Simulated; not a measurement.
# CH₇AsInN: one molecule under many settings, part 2 of 2

Gaussian basis; the settings change from run to run.

### 6 wB97X-V/def2-TZVP

Set apart from the defaults: relativity set to none, high accuracy.

in.yaml

```yaml
crystal:
  periodic: [false, false, false]
  atoms:
    - {symbol: N, position_ang: [-0.658952, 1.682409, 0.001379]}
    - {symbol: C, position_ang: [0.348866, 0.652928, 0.199895]}
    - {symbol: As, position_ang: [1.014066, 0.172704, -1.628120]}
    - {symbol: In, position_ang: [-0.173137, -1.300150, 0.997894]}
    - {symbol: H, position_ang: [-1.568481, 1.281055, -0.189779]}
    - {symbol: H, position_ang: [-0.752895, 2.264987, 0.822684]}
    - {symbol: H, position_ang: [1.216922, 1.093227, 0.692534]}
    - {symbol: H, position_ang: [-0.266313, -0.555243, -2.048168]}
    - {symbol: H, position_ang: [1.676480, -1.158634, -1.234791]}
    - {symbol: H, position_ang: [0.981339, -2.375867, 1.694316]}
    - {symbol: H, position_ang: [-1.817874, -1.757416, 0.692164]}
basis:
  gaussian: {orbitals: def2-TZVP}
hamiltonian: {xc: {name: wB97X-V}, pseudopotentials: {relativity: none}}
accuracy: high
```

The run is started by

```
$ dft run in.yaml --threads 4 --pin off --events-out ev --progress --plain --max-ram 10444MiB
```

Log, shortened:

```text
Functional definition: wB97X-V
  name "wB97X-V"
  cite "Mardirossian & Head-Gordon, Phys. Chem. Chem. Phys. 16, 9904 (2014) doi:10.1039/C3CP54374A"
  cite "Becke, J. Chem. Phys. 107, 8554 (1997) doi:10.1063/1.475007"
  cite "Vydrov & Van Voorhis, J. Chem. Phys. 133, 244103 (2010) doi:10.1063/1.3521275"
[...]
      + integral(e_c_pw_opposite_spin*poly(b97_u_opposite, cos0, cos1)) + vv10(b, c)
3867 factors; integrals over basis functions are off by at most 4.8e-9 eV
564 factors; integrals over basis functions are off by at most 2.4e-9 eV
[...]
mean field -68648.89047600 eV, -2522.8001931038 hartree, gradient 3.9e-8 eV, S^2 0.000000; 0 other end points of the search recorded, 0 dependent functions left out
reference -68648.89047573 eV, -2522.8001930938 hartree; 37, 37 occupied and 165, 165 virtual orbitals, 3867 factors
Total energy: -68648.89047573 eV, -2522.8001930938 hartree
```

It took 29 s on 4 threads of AMD EPYC 7R13, shared host; peak memory 1.8 GiB.

### 7 wB97X-V/def2-SVP

This run has coordinates scaled by 1.12, high accuracy, the search for lower states set to full.

in.yaml

```yaml
crystal:
  periodic: [false, false, false]
  atoms:
    - {symbol: N, position_ang: [-0.738027, 1.884299, 0.001544]}
    - {symbol: C, position_ang: [0.390730, 0.731280, 0.223883]}
    - {symbol: As, position_ang: [1.135754, 0.193428, -1.823494]}
    - {symbol: In, position_ang: [-0.193914, -1.456168, 1.117642]}
    - {symbol: H, position_ang: [-1.756699, 1.434781, -0.212553]}
    - {symbol: H, position_ang: [-0.843243, 2.536785, 0.921406]}
    - {symbol: H, position_ang: [1.362952, 1.224414, 0.775639]}
    - {symbol: H, position_ang: [-0.298271, -0.621872, -2.293948]}
    - {symbol: H, position_ang: [1.877657, -1.297670, -1.382966]}
    - {symbol: H, position_ang: [1.099100, -2.660971, 1.897634]}
    - {symbol: H, position_ang: [-2.036019, -1.968306, 0.775224]}
basis:
  gaussian: {orbitals: def2-SVP}
hamiltonian: {xc: {name: wB97X-V}}
accuracy: high
scf: {lower_state_search: full}
```

Same command.

Log, shortened:

```text
Functional definition: wB97X-V
  name "wB97X-V"
  cite "Mardirossian & Head-Gordon, Phys. Chem. Chem. Phys. 16, 9904 (2014) doi:10.1039/C3CP54374A"
  cite "Becke, J. Chem. Phys. 107, 8554 (1997) doi:10.1063/1.475007"
  cite "Vydrov & Van Voorhis, J. Chem. Phys. 133, 244103 (2010) doi:10.1063/1.3521275"
[...]
      + integral(e_c_pw_opposite_spin*poly(b97_u_opposite, cos0, cos1)) + vv10(b, c)
2880 factors; integrals over basis functions are off by at most 1.1e-8 eV
519 factors; integrals over basis functions are off by at most 2.3e-9 eV
[...]
mean field -68635.50263804 eV, -2522.3081991332 hartree, gradient 6.0e-8 eV, S^2 0.000000; 0 other end points of the search recorded, 0 dependent functions left out
reference -68635.50263781 eV, -2522.3081991248 hartree; 37, 37 occupied and 84, 84 virtual orbitals, 2880 factors
Total energy: -68635.50263781 eV, -2522.3081991248 hartree
```

Run time: 19 s. Hardware: 4 threads of AMD EPYC 7R13, shared host; peak memory 0.97 GiB.

### 8 SPW92/def2-SVPD

Options: charge +1, multiplicity 2, restricted open-shell orbitals.

in.yaml

```yaml
crystal:
  periodic: [false, false, false]
  atoms:
    - {symbol: N, position_ang: [-0.658952, 1.682409, 0.001379]}
    - {symbol: C, position_ang: [0.348866, 0.652928, 0.199895]}
    - {symbol: As, position_ang: [1.014066, 0.172704, -1.628120]}
    - {symbol: In, position_ang: [-0.173137, -1.300150, 0.997894]}
    - {symbol: H, position_ang: [-1.568481, 1.281055, -0.189779]}
    - {symbol: H, position_ang: [-0.752895, 2.264987, 0.822684]}
    - {symbol: H, position_ang: [1.216922, 1.093227, 0.692534]}
    - {symbol: H, position_ang: [-0.266313, -0.555243, -2.048168]}
    - {symbol: H, position_ang: [1.676480, -1.158634, -1.234791]}
    - {symbol: H, position_ang: [0.981339, -2.375867, 1.694316]}
    - {symbol: H, position_ang: [-1.817874, -1.757416, 0.692164]}
basis:
  gaussian: {orbitals: def2-SVPD}
total_charge: 1
magnetization: {spin_polarized: false, initial_magnetization: 1}
hamiltonian: {xc: {name: SPW92}}
```

The command is unchanged.

Log:

```text
Functional definition: SPW92
  name "SPW92"
  cite "Dirac, Proc. Camb. Phil. Soc. 26, 376 (1930) doi:10.1017/S0305004100016108"
  cite "Slater, Phys. Rev. 81, 385 (1951) doi:10.1103/PhysRev.81.385"
  cite "Perdew & Wang, Phys. Rev. B 45, 13244 (1992) doi:10.1103/PhysRevB.45.13244"
  exchange = slater_x
  correlation = pw_c
1545 factors; their error is unknown
mean field evaluation 1: about -68488.1079 eV, gradient 1.0e2 eV
mean field evaluation 2: about -68177.2477 eV, gradient 2.4e2 eV
mean field evaluation 4: about -68507.6747 eV, gradient 4.8e1 eV
mean field evaluation 8: about -68516.4654 eV, gradient 2.2e0 eV
mean field evaluation 16: about -68516.4324 eV, gradient 3.7e-3 eV
mean field evaluation 32: about -68515.5823 eV, gradient 1.3e1 eV
mean field evaluation 64: about -68499.7831 eV, gradient 1.4e1 eV
mean field -68516.43236207 eV, -2517.9324472003 hartree, gradient 5.5e-5 eV, S^2 0.750000; 2 other end points of the search recorded, 0 dependent functions left out
reference -68516.43241316 eV, -2517.9324490776 hartree; 37, 36 occupied and 129, 130 virtual orbitals, 1545 factors
Total energy: -68516.43241316 eV, -2517.9324490776 hartree
```

Wall time 2.8 s (4 threads of AMD EPYC 7R13, shared host); peak memory 0.36 GiB.

### 9 PBE/ANO-RCC-VTZP

Set apart from the defaults: charge +1, multiplicity 2, finite nuclei.

in.yaml, as its differences from that of step 8:

```diff
@@ -15,5 +15,5 @@
 basis:
-  gaussian: {orbitals: def2-SVPD}
+  gaussian: {orbitals: ANO-RCC-VTZP, nuclear_model: gaussian}
 total_charge: 1
-magnetization: {spin_polarized: false, initial_magnetization: 1}
-hamiltonian: {xc: {name: SPW92}}
+magnetization: {spin_polarized: true, initial_magnetization: 1}
+hamiltonian: {xc: {name: PBE}}
```

The command is unchanged.

Log:

```text
Functional definition: PBE
  name "PBE"
  cite "Perdew, Burke & Ernzerhof, Phys. Rev. Lett. 77, 3865 (1996) doi:10.1103/PhysRevLett.77.3865"
  parent pbe
  parameter kappa = 0.804
  parameter beta = 0.06672455060314922
  exchange = pbe_x(kappa = kappa, mu = beta*pi^2/3)
  correlation = pbe_c(beta = beta)
1919 factors; their error is unknown
mean field evaluation 1: about -224123.1897 eV, gradient 8.0e1 eV
mean field evaluation 2: about -223795.4322 eV, gradient 1.9e2 eV
mean field evaluation 4: about -224148.8230 eV, gradient 3.1e1 eV
mean field evaluation 8: about -224154.7460 eV, gradient 2.4e0 eV
mean field evaluation 16: about -224154.7004 eV, gradient 4.3e-3 eV
mean field evaluation 32: about -224154.3064 eV, gradient 7.7e0 eV
mean field -224154.70040519 eV, -8237.5333023779 hartree, gradient 5.1e-5 eV, S^2 0.752313; 2 other end points of the search recorded, 0 dependent functions left out
reference -224154.70048815 eV, -8237.5333054266 hartree; 51, 50 occupied and 218, 219 virtual orbitals, 1919 factors
Total energy: -224154.70048815 eV, -8237.5333054266 hartree
Relativity: scalar
```

Wall time 13 s (4 threads of AMD EPYC 7R13, shared host); peak memory 0.83 GiB.

⟨S²⟩ 0.752.

### 10 revPBE0/def2-TZVPP

This run has unrestricted orbitals, atoms shaken by 0.15 Å, high accuracy.

in.yaml

```yaml
crystal:
  periodic: [false, false, false]
  atoms:
    - {symbol: N, position_ang: [-0.482687, 1.803119, -0.125131]}
    - {symbol: C, position_ang: [0.422365, 0.792357, 0.128716]}
    - {symbol: As, position_ang: [1.234906, 0.235176, -1.560668]}
    - {symbol: In, position_ang: [-0.285485, -1.194714, 0.923285]}
    - {symbol: H, position_ang: [-1.463725, 1.346191, 0.243812]}
    - {symbol: H, position_ang: [-0.743783, 2.228559, 1.048472]}
    - {symbol: H, position_ang: [1.392710, 1.126426, 0.911751]}
    - {symbol: H, position_ang: [-0.436638, -0.701989, -1.939822]}
    - {symbol: H, position_ang: [1.537633, -1.134550, -1.332372]}
    - {symbol: H, position_ang: [1.101659, -2.366043, 1.663166]}
    - {symbol: H, position_ang: [-1.655549, -1.986343, 0.676802]}
basis:
  gaussian: {orbitals: def2-TZVPP}
magnetization: {spin_polarized: true, initial_magnetization: 0}
hamiltonian: {xc: {name: revPBE0}}
accuracy: high
output: {forces: true}
```

The command is unchanged.

Log, shortened:

```text
Functional definition: revPBE0
  name "revPBE0"
  cite "Zhang & Yang, Phys. Rev. Lett. 80, 890 (1998) doi:10.1103/PhysRevLett.80.890"
  cite "Adamo & Barone, J. Chem. Phys. 110, 6158 (1999) doi:10.1063/1.478522"
  cite "Perdew, Burke & Ernzerhof, Phys. Rev. Lett. 77, 3865 (1996) doi:10.1103/PhysRevLett.77.3865"
[...]
4781 factors; integrals over basis functions are off by at most 2.6e-8 eV
[...]
mean field -68647.59791242 eV, -2522.7526922683 hartree, gradient 7.9e-8 eV, S^2 0.000000; 0 other end points of the search recorded, 0 dependent functions left out
[...]
reference -68647.59791765 eV, -2522.7526924606 hartree; 37, 37 occupied and 221, 221 virtual orbitals, 4781 factors
Total energy: -68647.59791765 eV, -2522.7526924606 hartree
Atom 0 at    -0.482687     1.803119    -0.125131 Å, force    -6.423611     2.150370     6.291264 eV/Å
Atom 1 at     0.422365     0.792357     0.128716 Å, force     4.730968    -2.461758     3.943926 eV/Å
Atom 2 at     1.234906     0.235176    -1.560668 Å, force    -3.381111     0.715023    -1.941254 eV/Å
Atom 3 at    -0.285485    -1.194714     0.923285 Å, force     3.275913    -0.020307     0.547207 eV/Å
Atom 4 at    -1.463725     1.346191     0.243812 Å, force     1.998775     0.932845    -2.805784 eV/Å
Atom 5 at    -0.743783     2.228559     1.048472 Å, force     1.901240    -0.266236    -3.900228 eV/Å
Atom 6 at     1.392710     1.126426     0.911751 Å, force    -2.563174    -0.737624    -2.390327 eV/Å
Atom 7 at    -0.436638    -0.701989    -1.939822 Å, force     2.217279     1.539342     0.052675 eV/Å
Atom 8 at     1.537633    -1.134550    -1.332372 Å, force     1.082199    -2.237090     1.027577 eV/Å
Atom 9 at     1.101659    -2.366043     1.663166 Å, force    -1.013842     1.040985    -0.538067 eV/Å
Atom 10 at    -1.655549    -1.986343     0.676802 Å, force    -1.824636    -0.655551    -0.286989 eV/Å
Dipole moment:    -0.159376     0.202579     0.369542 e Å
```

Run time: 29 s. Hardware: 4 threads of AMD EPYC 7R13, shared host; peak memory 2.6 GiB.

Largest force 9.245 eV/Å, dipole 2.16 D, ⟨S²⟩ 0.000.

### 11 The runs in one table

```tsv
level	charge	multiplicity	geometry	functions	energy (eV)	time
wB97X-V/def2-TZVP	0	1	relaxed	202	-68648.890	8 s
LC-wPBE/def2-mTZVPP	0	1	relaxed	150	-68646.629	2 s
PBE/def2-TZVPD	1	2	scaled	247	-68635.512	8.5 s
B97M-V/def2-mTZVP	0	1	relaxed	131	-68643.939	4.7 s
wB97X-V/def2-TZVP	0	1	relaxed	202	-68648.890	29 s
wB97X-V/def2-SVP	0	1	scaled	121	-68635.503	19 s
SPW92/def2-SVPD	1	2	relaxed	166	-68516.432	2.8 s
PBE/ANO-RCC-VTZP	1	2	relaxed	269	-224154.700	13 s
revPBE0/def2-TZVPP	0	1	shaken	258	-68647.598	29 s
```

### 12 Outcome

What follows sums up all 2 parts.

| quantity | value |
| --- | --- |
| runs | 9 |
| quickest | LC-wPBE/def2-mTZVPP, 2 s |
| slowest | wB97X-V/def2-TZVP, 29 s |
| spread of total energies, same state and geometry | 5.0 eV |
| dipole, same state and geometry | 1.69 to 1.72 D |

What this shows: wB97X-V/def2-TZVP took 14 times as long as LC-wPBE/def2-mTZVPP. The jobs differ in tasks and options as well as level. The totals spread over 5 eV; they can't be compared across methods or bases. At the PBE0-D4/def2-TZVP geometry and in the same state, runs without warnings or point charges leave forces up to 0.57 eV/Å (LC-wPBE/def2-mTZVPP), against 9.2 eV/Å where the atoms were moved. At that geometry and state the dipole changes by 1 % between the lowest and highest value.
